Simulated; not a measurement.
# MnSb: other elements on the same sites

What happens to the structure of MnSb under Sb → As; Mn → Ti? Each swap replaces an element on all its sites; cell and atoms are relaxed again.

Computed with an electronic-structure code (DFT PBEsol, scalar-relativistic, plane waves, PAW, unless a step's input says otherwise).

2 further runs of the same task are left out: 2 set aside as unsound or not needed. Runs told in other sessions of the task aren't counted.

**Experimental background.**

“High-pressure growth and characterization of bulk MnAs single crystals”, 2017, arxiv:1711.02548 reports, for a bulk crystal of MnAs at 298 K: lattice constant a 3.7173 ± 0.0004 Å.

“Local Symmetry Deviation from the Average Structure of MnAs Revealed by Pair Distribution Function”, 2024, pmc:11337163 reports, for a powder of MnAs at 298 K: lattice constant c 5.70548 ± 0.00002 Å.

How close the calculation comes is told below.

**1. The starting structure**

It takes space group P6_3/mmc (No. 194, hexagonal). Conventional cell: a = 3.989 Å, b = 3.989 Å, c = 5.460 Å, α = 90.00°, β = 90.00°, γ = 120.00°. Mn (site symmetry -3m) is surrounded by 6 Sb at 2.68 Å and 2 Mn at 2.73 Å. Sb (site symmetry -6m2) is surrounded by 6 Mn at 2.68 Å.

As a file:

```cif
data_structure
_symmetry_space_group_name_H-M 'P6_3/mmc'
_symmetry_Int_Tables_number 194
_cell_length_a 3.9890
_cell_length_b 3.9890
_cell_length_c 5.4604
_cell_angle_alpha 90.000
_cell_angle_beta 90.000
_cell_angle_gamma 120.000
_cell_volume 75.25
loop_
_atom_site_label
_atom_site_type_symbol
_atom_site_symmetry_multiplicity
_atom_site_Wyckoff_symbol
_atom_site_fract_x
_atom_site_fract_y
_atom_site_fract_z
_atom_site_occupancy
Mn1 Mn 2 a 0.00000 0.00000 0.00000 1
Sb1 Sb 2 c 0.33333 0.66667 0.25000 1
```

This cell was relaxed beforehand with the same method: volume 18.81 Å³/atom, gap on the mesh none (metal), site moments up to 2.9 μB.

**2. Sb → As: the starting cell**

The start of MnAs: fractional positions of relaxed MnSb, cell scaled by 0.951, a guess from tabulated radii. Atoms that may carry a moment start with parallel spins.

**3. Quick check of gap, pressure and forces (MnAs)**

input.yaml reads:

```yaml
crystal:
  lattice:
    - [3.7931970611, 0.0, 0.0]
    - [-1.8965985305, 3.2850050165, 0.0]
    - [0.0, 0.0, 5.192415974]
  atoms:
    - { symbol: Mn, position: [0.0, 0.0, 0.0], spin: 4.0 }
    - { symbol: Mn, position: [0.0, 0.0, 0.5], spin: 4.0 }
    - { symbol: As, position: [0.3333333333, 0.6666666667, 0.25] }
    - { symbol: As, position: [0.6666666667, 0.3333333333, 0.75] }
basis:
  ecutwfc: 420
kpoints:
  mp_grid: { grid: [6, 6, 4] }
hamiltonian:
  xc: pbesol
scf:
  occupations: { method: gaussian, width: 0.1 }
  lower_state_search: "off"
output:
  forces: true
  stress: true
  eigenvalues: true
  populations: true
magnetization:
  spin_polarized: true
```

Run with:

```console
$ dft run input.yaml --threads 1 --pin off --max-ram 2560MiB --backend cpu --events-out ev --progress --plain --runs-dir out
```

Standard output, cut to the lines that bear on the results:

```text
[...]
SCF converged after 12 iterations
Magnetization: 5.5306 μB (32.7653 up, 27.2347 down)
Absolute magnetization: 6.1613 μB (∫|ρ↑−ρ↓|, with the PAW one-centre terms)
Spin contamination: 0.1848 ħ² per cell (⟨S²⟩ above its minimum at these occupations)
Per-site moments (μB) at R_I (Å): [(2.7576089597044393, 1.0501498712843587), (2.7576089597044393, 1.0501498712843587), (-0.10477730464886242, 1.0501498712843589), (-0.1047773046488622, 1.0501498712843587)]
Free energy (F): -17364.226248 eV
[...]
E sigma→0 (E₀):  -17364.217085 eV
Entropy (-TS):   -0.018327 eV (-4.582 meV/atom)
Fermi energy:    13.897571 eV
[...]
--- Forces (eV/Å), atoms counted from 1 ---
  atom   1  Mn     0.00000000     0.00000000     0.00000000
  atom   2  Mn    -0.00000000    -0.00000000     0.00000000
  atom   3  As     0.00000000    -0.00000000     0.00000000
  atom   4  As     0.00000000     0.00000000     0.00000000
[...]
--- Stress (GPa, compression-positive) ---
      -10.177218      -0.000000       0.000000
       -0.000000     -10.177218       0.000000
        0.000000       0.000000      -1.596500
  P = ⅓ Tr σ = -7.3170 GPa (-73.170 kbar)
--- Band table (eV; the first three rows and the last of 42) ---
[...]
--- Löwdin populations: 4 sites ---
  site symbol       q [e]    m [muB]
     0     Mn     14.3969     2.9435
     1     Mn     14.3969     2.9435
     2     As     15.4439    -0.1860
     3     As     15.4439    -0.1860
  spilling = 0.005308 (of n_electrons = 60.000000)
```

Run time: 4.2 s. Hardware: 1 thread of Intel Xeon 6975P-C (Granite Rapids), shared host; peak memory 0.45 GiB.

Per atom:

```tsv
atom	moment in the atom's sphere (μB)	Löwdin electrons
Mn1	2.76	14.40
Mn2	2.76	14.40
As3	-0.10	15.44
As4	-0.10	15.44
```

The Löwdin counts miss 0.32 of the 60 electrons, which the atomic orbitals do not span, so they are no charges.

The probe gives pressure -7.3 GPa, largest force 0.00 eV/Å, gap on this mesh none (metal). By this gap the next run takes a mesh of 12×12×8.

**4. Relaxing cell and atoms (MnAs)**

input.yaml reads:

```yaml
crystal:
  lattice:
    - [3.7931970611, 0.0, 0.0]
    - [-1.8965985305, 3.2850050165, 0.0]
    - [0.0, 0.0, 5.192415974]
  atoms:
    - { symbol: Mn, position: [0.0, 0.0, 0.0], spin: 3.03 }
    - { symbol: Mn, position: [0.0, 0.0, 0.5], spin: 3.03 }
    - { symbol: As, position: [0.3333333333, 0.6666666667, 0.25], spin: -0.12 }
    - { symbol: As, position: [0.6666666667, 0.3333333333, 0.75], spin: -0.12 }
basis:
  ecutwfc: 420
kpoints:
  mp_grid: { grid: [12, 12, 8] }
hamiltonian:
  xc: pbesol
scf:
  occupations: { method: gaussian, width: 0.1 }
output:
  forces: true
  stress: true
  eigenvalues: true
  populations: true
magnetization:
  spin_polarized: true
relax:
  adjacent_minimum: "off"
  f_tol: 0.01
  max_steps: 60
  cell: { stress_tol: 0.1 }
```

Run with:

```console
$ dft run input.yaml --threads 1 --pin off --max-ram 2560MiB --backend cpu --events-out ev --progress --plain --runs-dir out
```

Standard output:

```text
Warning: RAYON_NUM_THREADS=1 ignored (pool sized by the plan → 1); use --threads N
Engine: dft, x86_64-unknown-linux-gnu
Pseudopotentials: kind: paw
Pseudopotential: Mn, paw, valence charge 15, recommended cutoff 420 eV (normal), Mn.paw
Pseudopotential: As, paw, valence charge 15, recommended cutoff 420 eV (normal), As.paw
Functional definition: PBEsol
  exchange = pbesol_x
  correlation = pbesol_c
Crystal: 4 atoms, lattice volume = 64.701 Å³
Basis set: ecut = 420 eV, 1265 PW (Γ), exchange–correlation on 54×54×72 points (8 copies of the dense FFT grid, shifted against one another)
Bands: 40, of which v1, the nominal top of the filled ones, is band 30 counted from 1 (29 counted from 0)
Symmetry: 24 space group operations
Space group: P63/mmc (ITA 194), of the structure as read, at distance tolerance 4.0e-5 Å
Magnetic group: BNS 194.263 (UNI 1493), of the structure as read, at distance tolerance 4.0e-5 Å
k-points: 95 of 1152
Non-local potential: Mn, projectors of the file, l = 0: 3, l = 1: 2, l = 2: 3, l = 3: 1
Non-local potential: As, projectors of the file, l = 0: 2, l = 1: 2, l = 2: 3, l = 3: 1
PAW form: soft (Blöchl's): semilocal exchange-correlation on the pseudo side does not see the compensation charge
PAW frozen core: Mn, regenerated for the run's functional, and the local potential with it (the file was generated under x = pbe(κ = 0.804, μ = 0.2195149727645171), c = pbe(β = 0.06672455060314922))
PAW frozen core: As, regenerated for the run's functional, and the local potential with it (the file was generated under x = pbe(κ = 0.804, μ = 0.2195149727645171), c = pbe(β = 0.06672455060314922))
PAW one-centre angular grid: Mn, 590 points (default); XC on 64 Gauss nodes
PAW one-centre angular grid: As, 590 points (default); XC on 64 Gauss nodes
Initial density: superposition of atomic densities (chi_scale 0.1, normalization cell)
Starting moments: Σ|m| = 6.3 μB on 4 of 4 sites
Initial wavefunctions: pseudopotential atomic-orbital guess
Functional: x = pbesol(κ = 0.804, μ = 0.12345679012345678), c = pbesol(β = 0.046)
iter 1 solved again at ethr=1.15e-3 eV; its pass at ethr=3.10e-3 eV (dr2=6.88e-1 eV) is discarded
SCF iter   1: F=—  HF=-17361.093007 eV  |F-HF|=—  |Δ(HF+E_count)|=         —  Δρ=2.35e-2 (↑1.86e-2 ↓2.35e-2)  dr2=6.95e-1  dr2_m=1.06e-1  M=5.655 μB ∫|m|=6.144 μB  β_m=0.30  ethr=1.15e-3  ⟨swp⟩=1.1  Hψ=33725  notcnv=0
Mixer restart at iter 1: flushing history
preconditioner: auto → Kerker (q_TF=auto, 2.694 Å⁻¹)  [metal: Δε(μ)=0.009 eV  Ē_g=7.980 eV  σ=0.100 eV  W_gap=0.05  n_scr=22 (ndim 8)  ℏωp=22.6 eV  f_vac=0.000  D(μ)=2.47/eV (n_scr^D=22)]
spin=Collinear: Kerker preconditioning applied to the charge; magnetization (m = ρ↑ − ρ↓) channel mixes plain (no charge-response kernel on spin).
SCF iter   2: F=—  HF=-17362.311415 eV  |F-HF|=—  |Δ(HF+E_count)|=    1.22e0  Δρ=1.70e-2 (↑1.55e-2 ↓1.70e-2)  dr2=5.21e-1  dr2_m=7.02e-2  M=5.680 μB ∫|m|=6.199 μB  β_m=0.65  ethr=1.15e-3  ⟨swp⟩=2.0  Hψ=9417  notcnv=0
SCF iter   3: F=—  HF=-17363.949959 eV  |F-HF|=—  |Δ(HF+E_count)|=    1.64e0  Δρ=1.02e-2 (↑1.02e-2 ↓9.17e-3)  dr2=3.28e-1  dr2_m=1.32e-2  M=5.662 μB ∫|m|=6.239 μB  β_m=0.82  ethr=8.69e-4  ⟨swp⟩=2.1  Hψ=9733  notcnv=0  defer=1
SCF iter   4: F=—  HF=-17364.219699 eV  |F-HF|=—  |Δ(HF+E_count)|=   2.70e-1  Δρ=2.24e-3 (↑2.13e-3 ↓2.24e-3)  dr2=2.56e-2  dr2_m=5.79e-5  M=5.626 μB ∫|m|=6.251 μB  β_m=0.89  ethr=5.47e-4  ⟨swp⟩=2.1  Hψ=11892  notcnv=0  defer=501
SCF iter   5: F=—  HF=-17364.224116 eV  |F-HF|=—  |Δ(HF+E_count)|=         —  Δρ=4.20e-3 (↑4.20e-3 ↓3.53e-3)  dr2=3.29e-2  dr2_m=1.49e-4  M=5.648 μB ∫|m|=6.258 μB  β_m=0.89  ethr=4.27e-5  ⟨swp⟩=2.1  Hψ=11629  notcnv=0  defer=547
Mixer restart at iter 5: flushing history
SCF iter   6: F=—  HF=-17364.239011 eV  |F-HF|=—  |Δ(HF+E_count)|=   1.49e-2  Δρ=6.08e-3 (↑6.08e-3 ↓2.05e-3)  dr2=7.29e-3  dr2_m=8.67e-3  M=5.732 μB ∫|m|=6.353 μB  β_m=0.70  ethr=4.27e-5  ⟨swp⟩=2.0  Hψ=14315  notcnv=0  defer=545
SCF iter   7: F=—  HF=-17364.231886 eV  |F-HF|=—  |Δ(HF+E_count)|=   7.13e-3  Δρ=1.66e-3 (↑5.72e-4 ↓1.66e-3)  dr2=2.98e-3  dr2_m=4.53e-4  M=5.707 μB ∫|m|=6.323 μB  β_m=0.86  ethr=1.21e-5  ⟨swp⟩=2.0  Hψ=15600  notcnv=0  defer=524
SCF iter   8: F=—  HF=-17364.231445 eV  |F-HF|=—  |Δ(HF+E_count)|=   4.40e-4  Δρ=1.33e-3 (↑1.33e-3 ↓7.01e-4)  dr2=1.96e-3  dr2_m=6.04e-5  M=5.730 μB ∫|m|=6.353 μB  β_m=0.89  ethr=4.97e-6  ⟨swp⟩=2.0  Hψ=11774  notcnv=0  defer=536
SCF iter   9: F=—  HF=-17364.231666 eV  |F-HF|=—  |Δ(HF+E_count)|=   2.20e-4  Δρ=4.21e-4 (↑4.21e-4 ↓4.03e-4)  dr2=4.00e-4  dr2_m=7.95e-7  M=5.719 μB ∫|m|=6.341 μB  β_m=0.79  ethr=3.27e-6  ⟨swp⟩=2.4  Hψ=10744  notcnv=0  defer=525
SCF iter  10: F=—  HF=-17364.231679 eV  |F-HF|=—  |Δ(HF+E_count)|=   1.31e-5  Δρ=1.06e-4 (↑6.11e-5 ↓1.06e-4)  dr2=2.07e-5  dr2_m=5.20e-7  M=5.714 μB ∫|m|=6.335 μB  β_m=0.90  ethr=6.66e-7  ⟨swp⟩=2.1  Hψ=11504  notcnv=0  defer=520
SCF iter  11: F=—  HF=-17364.231685 eV  |F-HF|=—  |Δ(HF+E_count)|=   5.61e-6  Δρ=4.18e-5 (↑3.60e-5 ↓4.18e-5)  dr2=4.41e-6  dr2_m=1.75e-8  M=5.712 μB ∫|m|=6.333 μB  β_m=0.95  ethr=3.44e-8  ⟨swp⟩=1.7  Hψ=8701  notcnv=0  defer=520
SCF iter  12: F=—  HF=-17364.231684 eV  |F-HF|=—  |Δ(HF+E_count)|=   1.42e-7  Δρ=9.99e-6 (↑6.37e-6 ↓9.99e-6)  dr2=3.31e-8  dr2_m=3.50e-8  M=5.712 μB ∫|m|=6.332 μB  β_m=0.97  ethr=7.36e-9  ⟨swp⟩=2.0  Hψ=9293  notcnv=0  defer=520
SCF iter  13: F=-17364.231684 eV  HF=-17364.231684 eV  |F-HF|=1.46e-8  |Δ(HF+E_count)|=   5.43e-8  Δρ=3.71e-6 (↑1.51e-6 ↓3.71e-6)  dr2=1.87e-8  dr2_m=9.77e-10  M=5.712 μB ∫|m|=6.332 μB  ethr=5.52e-11  ⟨swp⟩=6.8  Hψ=27946  notcnv=0
SCF 1 converged in 13 iterations: F = -17364.231684 eV  dr2 = 1.87e-8
relax step   1: F+E_penalty+E_count = -17364.23168441 eV  Δ(F+E_penalty+E_count) = +0.000e0 eV  max|allowed force component| = 5.204e-18 eV/Å  Δτ_max = 0.0000 Å  P = -6.296 GPa  Ω = 64.701 Å³  (13 SCF iters, dr2 threshold 1.00e-7 eV, accepted)
[... 20 lines left out ...]
relax step   2: F+E_penalty+E_count = -17364.41582431 eV  Δ(F+E_penalty+E_count) = -1.841e-1 eV  max|allowed force component| = 2.313e-17 eV/Å  Δτ_max = 0.0000 Å  P = -3.439 GPa  Ω = 61.397 Å³  energy of the carried Pulay correction = +7.091e-4 eV  (10 SCF iters, dr2 threshold 4.00e-7 eV, accepted)
[... 15 lines left out ...]
relax step   3: F+E_penalty+E_count = -17364.44766157 eV  Δ(F+E_penalty+E_count) = -3.184e-2 eV  max|allowed force component| = 9.830e-18 eV/Å  Δτ_max = 0.0000 Å  P = +1.718 GPa  Ω = 57.910 Å³  energy of the carried Pulay correction = +1.508e-3 eV  (9 SCF iters, dr2 threshold 4.00e-7 eV, accepted)
[... 12 lines left out ...]
relax step   4: F+E_penalty+E_count = -17364.45326608 eV  Δ(F+E_penalty+E_count) = -5.605e-3 eV  max|allowed force component| = 1.966e-17 eV/Å  Δτ_max = 0.0000 Å  P = +0.154 GPa  Ω = 58.929 Å³  energy of the carried Pulay correction = +1.267e-3 eV  (8 SCF iters, dr2 threshold 4.00e-7 eV, accepted)
[... 11 lines left out ...]
relax step   5: F+E_penalty+E_count = -17364.45333191 eV  Δ(F+E_penalty+E_count) = -6.583e-5 eV  max|allowed force component| = 1.156e-17 eV/Å  Δτ_max = 0.0000 Å  P = +0.006 GPa  Ω = 59.037 Å³  energy of the carried Pulay correction = +1.242e-3 eV  (7 SCF iters, dr2 threshold 1.07e-7 eV, accepted)
[... 14 lines left out ...]
relax step   6: F+E_penalty+E_count = -17364.45227791 eV  Δ(F+E_penalty+E_count) = +1.054e-3 eV  max|allowed force component| = 5.782e-18 eV/Å  Δτ_max = 0.0000 Å  P = +0.003 GPa  Ω = 59.037 Å³  stress off target by 1.65e-2 GPa  SCF on the basis re-selected at this cell (its energy is not comparable with the rows above)  (9 SCF iters)
basis re-selected at this cell: Δ(F+E_penalty+E_count) = +1.054e-3 eV, ΔP = -0.003 GPa vs the last step (what re-selecting the basis moved, of the pressure what is left beyond the Pulay correction that the steps carried, after the strain that the cell walked since its last selection, with what the two solves' SCF thresholds leave and, on support functions, any second-order correction that the steps lacked; it is no measure of the basis error at this ecutwfc). The dense FFT grid was sized anew with the basis: this SCF ran on 24×24×36 points, the steps before it on 27×27×36, so part of this shift can come from that change (see relax.cell in the input reference). This SCF's stress stands 1.65e-2 GPa from its target on what of the cell is left free (relax.cell.stress_tol is 1.00e-1 GPa) and its largest allowed force component is 5.78e-18 eV/Å (relax.f_tol is 1.00e-2 eV/Å): within both
SCF converged after 9 iterations
Magnetization: 4.9023 μB (32.4511 up, 27.5489 down)
Absolute magnetization: 5.4185 μB (∫|ρ↑−ρ↓|, with the PAW one-centre terms)
Spin contamination: 0.1326 ħ² per cell (⟨S²⟩ above its minimum at these occupations)
Per-site moments (μB) at R_I (Å): [(2.4209529367393827, 1.0136123643004964), (2.4209529367393827, 1.0136123643004964), (-0.07912115128533775, 1.0136123643004964), (-0.07912115128533742, 1.0136123643004964)]
Free energy (F): -17364.452278 eV
Harris-Foulkes:  -17364.452278 eV  (|F-HF|=2.91e-11)
Internal energy: -17364.436365 eV  (E = F + TS)
E sigma→0 (E₀):  -17364.444321 eV
Entropy (-TS):   -0.015913 eV (-3.978 meV/atom)
Fermi energy:    15.557254 eV
--- Per-component energies (eV) ---
  E_band       = -782.666055
  E_kinetic    = 825.174858
  E_local      = -6617.165971  (includes V_loc(G=0)·N_el)
  E_nonlocal   = -844.796832
  E_hartree    = 3224.613349
  E_xc         = -386.270618
  E_vxc        = -453.016968  (∫ρ·V_xc dr)
  E_paw        = -6132.145052  (= ΣΔE_a)
  E_vpaw       = -142.088260  (= ΣTr[D̂ρ^β])
  E_aug_tail   = -0.000000  (compensation charges beyond the density's cutoff)
  E_ewald      = -7436.118258
  E_core_change = 2.272158  (= ΣΔE_core)
  E_smearing   = -0.015913  (= −TS)
  E_closure    = -0.000000  (closes the sum)
  Σ components = -17364.452278   (vs F -17364.452278, Δ=0.00e0)
--- Forces (eV/Å), atoms counted from 1 ---
  atom   1  Mn     0.00000000     0.00000000     0.00000000
  atom   2  Mn     0.00000000     0.00000000     0.00000000
  atom   3  As     0.00000000     0.00000000    -0.00000000
  atom   4  As    -0.00000000    -0.00000000     0.00000000
  max |Σ_I F_I| component: 4.63e-18 eV/Å
--- Stress (GPa, compression-positive) ---
        0.012176       0.000000       0.000000
        0.000000       0.012176      -0.000000
        0.000000      -0.000000      -0.016465
  P = ⅓ Tr σ = 0.0026 GPa (0.026 kbar)
--- Band table (eV; the first three rows and the last of 190) ---
  k-point 0 ↑: bands = ["-64.7717", "-64.7504", "-33.7370", "-33.7370", "-33.7159", "-33.7159", "-33.6251", "-33.4229", "-20.3195", "-20.3195", "-20.3072", "-20.3072", "-20.3041", "-20.3028", "-20.2946", "-20.2946", "-20.2916", "-20.2916", "1.4402", "4.7087", "8.4562", "11.0505", "11.0505", "12.0423", "12.7184", "12.7184", "13.0958", "13.0958", "14.2640", "14.2640", "16.0203", "16.2717", "16.2717", "17.6422", "19.2552", "19.2552", "19.5207", "22.4460", "22.7155", "22.7155"]
[... 3 lines left out ...]
--- Relaxed structure (5 steps of the walk, 5 accepted, 1 SCFs on fresh bases) ---
  F+E_penalty+E_count = -17364.45227791 eV   max|allowed force component| = 5.782e-18 eV/Å   (the final SCF, on the basis selected at the relaxed cell)
  cell:  # Å, volume = 59.0369 Å³
    - [3.5742585274301906, -2.7201315423336145e-11, 0.0]
    - [-1.7871292636915381, 3.095398684461304, 0.0]
    - [0.0, 0.0, 5.336062030349709]
  atoms:
    - { symbol: Mn, position: [1.4084442919419074e-34, -7.650064997812585e-35, -3.0909342170564233e-36] }
    - { symbol: Mn, position: [1.0414848102633877e-34, 9.392489681354778e-35, 0.5] }
    - { symbol: As, position: [0.33333333333333326, 0.6666666666666666, 0.25] }
    - { symbol: As, position: [0.6666666666666667, 0.3333333333333332, 0.75] }
--- Löwdin populations: 4 sites ---
  site symbol       q [e]    m [muB]
     0     Mn     14.4716     2.5948
     1     Mn     14.4716     2.5948
     2     As     15.3619    -0.1428
     3     As     15.3619    -0.1428
  spilling = 0.005550 (of n_electrons = 60.000000)
```

Run time: 89 s. Hardware: 1 thread of Intel Xeon 6975P-C (Granite Rapids), shared host; peak memory 0.69 GiB.

Relaxation path:

| step | E - E(step 1) (eV/cell) | largest force component (eV/Å) | pressure (GPa) | volume (Å³) |
| --- | --- | --- | --- | --- |
| 1 | 0.0000 | 0.0000 | -6.30 | 64.70 |
| 2 | -0.1841 | 0.0000 | -3.44 | 61.40 |
| 3 | -0.2160 | 0.0000 | 1.72 | 57.91 |
| 4 | -0.2216 | 0.0000 | 0.15 | 58.93 |
| 5 | -0.2216 | 0.0000 | 0.01 | 59.04 |
| 6 | -0.2206 | 0.0000 | 0.00 | 59.04 |

Step 1 is the start. Step 6 repeats the geometry before it on a plane-wave basis chosen anew for that cell, so its energy need not be comparable with the rows above.

|  | before | after | change |
| --- | --- | --- | --- |
| a (Å) | 3.793 | 3.574 | -5.8 % |
| b (Å) | 3.793 | 3.574 | -5.8 % |
| c (Å) | 5.192 | 5.336 | +2.8 % |
| volume (Å³/atom) | 16.18 | 14.76 | -8.8 % |
| shortest distance (Å) | 2.546 | 2.457 | -3.5 % |
| space group (0.01 Å) | P6_3/mmc | P6_3/mmc | same |

Forces and stress were held to the start's 24 operations: a distortion of lower symmetry was not tested.

By site:

```tsv
atom	moment in the atom's sphere (μB)	Löwdin electrons
Mn1	2.42	14.47
Mn2	2.42	14.47
As3	-0.08	15.36
As4	-0.08	15.36
```

The Löwdin counts miss 0.33 of the 60 electrons, which the atomic orbitals do not span, so they are no charges.

[end of part 1 of 3]
